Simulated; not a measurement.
**CaTiF6 (R-3): densities of the highest filled and lowest empty bands from a Python script**

Aim: densities of the highest filled and lowest empty bands, for CaTiF6 (R-3), run from a script.

Program: an electronic-structure code, driven from Python. Level of theory: DFT PBE, plane waves, PAW. These are calculated values, not measurements.

### 1 The structure

Symmetry: R-3, No. 148, trigonal system. Conventional cell: a = 5.570 Å, b = 5.570 Å, c = 14.313 Å, α = 90.00°, β = 90.00°, γ = 120.00°. Ca (site symmetry -3) is surrounded by 6 F at 2.26 Å. Around Ti (site symmetry -3) lie 6 F at 1.88 Å. Around F (site symmetry 1) lie 1 Ti at 1.88 Å and 1 Ca at 2.26 Å.

No structure file is read: the coordinates are typed or built in the script.

### 2 Script

File catif6_partial.py:

```python
"""Densities of the top valence and bottom conduction bands of CaTiF6."""

import itertools

import dft as az
import numpy as np


def main() -> None:
    lattice = az.Lattice.of(
        [2.785, 1.6079, 4.771],
        [-2.785, 1.6079, 4.771],
        [0.0, -3.2158, 4.771],
    )
    sites = [
        ("Ca", [0.5, 0.5, 0.5]),
        ("Ti", [0.0, 0.0, 0.0]),
        ("F", [0.3166, 0.7764, 0.1342]),
        ("F", [0.1342, 0.3166, 0.7764]),
        ("F", [0.2236, 0.8658, 0.6834]),
        ("F", [0.8658, 0.6834, 0.2236]),
        ("F", [0.6834, 0.2236, 0.8658]),
        ("F", [0.7764, 0.1342, 0.3166]),
    ]
    cell = az.Crystal(lattice=lattice)
    for symbol, position in sites:
        cell = cell.atom(symbol, position)

    calculation = (
        cell.calculation()
        .kpoints(mesh=(4, 4, 4))
        .functional("pbe")
        .basis(19 * az.Ha)
        .pseudopotentials("paw")
        .occupations("fixed")
        .band_densities([("v1", "v1"), ("c1", "c1")])
    )
    outcome = calculation.run()
    report = outcome.report
    # share of each window within a sphere about each atom, summed on the grid
    cell = np.asarray(outcome.lattice.cell_ang)
    for names, window in zip([("v1", "v1"), ("c1", "c1")], outcome.band_densities().windows):
        density = window.outcome.density
        rho = density.channels[0].density_e_per_ang3
        axes = density.fft_grid_basis @ cell
        points = np.stack(np.meshgrid(*(np.arange(n) / n for n in rho.shape), indexing="ij"), axis=-1)
        print("bands", names, "electrons", np.round(window.outcome.n_electrons, 3), "peak", round(float(rho.max()), 3), "e/A^3")
        for index, site in enumerate(outcome.lattice.sites):
            offset = points - np.asarray(site.position_ang) @ np.linalg.inv(axes)
            offset -= np.round(offset)
            distance = np.min([np.linalg.norm((offset + image) @ axes, axis=-1) for image in itertools.product((-1, 0, 1), repeat=3)], axis=0)
            print(f"   {index} {site.symbol:2s} {100 * rho[distance < 1.0].sum() / rho.sum():5.1f} % within 1.0 A")


if __name__ == "__main__":
    main()
```

### 3 The run

Command:

```
python catif6_partial.py
```

The program printed:

```text
DeckWarning: 4 symmetry operations that the atoms keep within the bar at which the run's group was sought (crystal.symmetry.tolerance 1.0e-5, or twice it) were not taken beside the 2 unitary ones that the detection took (of a slab, those that keep its plane). If the more symmetric cell is meant, write the vectors of [...]
bands ('v1', 'v1') electrons [2.] peak 0.807 e/A^3
   0 Ca   0.2 % within 1.0 A
   1 Ti   0.1 % within 1.0 A
   2 F   15.2 % within 1.0 A
   3 F   15.2 % within 1.0 A
   4 F   15.2 % within 1.0 A
   5 F   15.2 % within 1.0 A
   6 F   15.2 % within 1.0 A
   7 F   15.2 % within 1.0 A
bands ('c1', 'c1') electrons [2.] peak 1.782 e/A^3
   0 Ca   0.5 % within 1.0 A
   1 Ti  73.4 % within 1.0 A
   2 F    2.2 % within 1.0 A
   3 F    2.2 % within 1.0 A
   4 F    2.2 % within 1.0 A
   5 F    2.2 % within 1.0 A
   6 F    2.2 % within 1.0 A
   7 F    2.2 % within 1.0 A
```

(Warnings from the package without file and line, shortened.)

Run time: 8.1 s. Hardware: 1 thread of Intel Xeon 6975P-C (Granite Rapids), shared host; peak memory 0.57 GiB.

Lines on the test bed's own set-up are left out of the output.

### 4 What the engine kept of the run

From the engine's report, whether the script printed it or not:

```csv
item,value
SCF cycles in all,7
k-points solved,36
plane waves,3437
bands,40
valence electrons,64
free energy (eV),-9179.28505
Fermi level (eV),-0.388
"lowest empty less highest filled level on the mesh, by band count (eV)",4.990
```

### 5 Outcome

```
                               quantity                               value
                            free energy  -9179.2851 eV (-1147.4106 eV/atom)
                        gap on the mesh                             4.99 eV
density of bands v1: largest share near                            F (91 %)
density of bands c1: largest share near                           Ti (73 %)
```

On the mesh the gap is 4.99 eV; the true edges may lie between its points. Gaps at this rung are as a rule too small against experiment. Spin is left out of this run. This cell is a computed structure, which may not be the phase found in nature. The windows are summed over all k-points with every state counted as full, the empty ones too; where a window cuts a degenerate level its bands share the weight. Spheres that overlap count density twice, so shares are no populations.
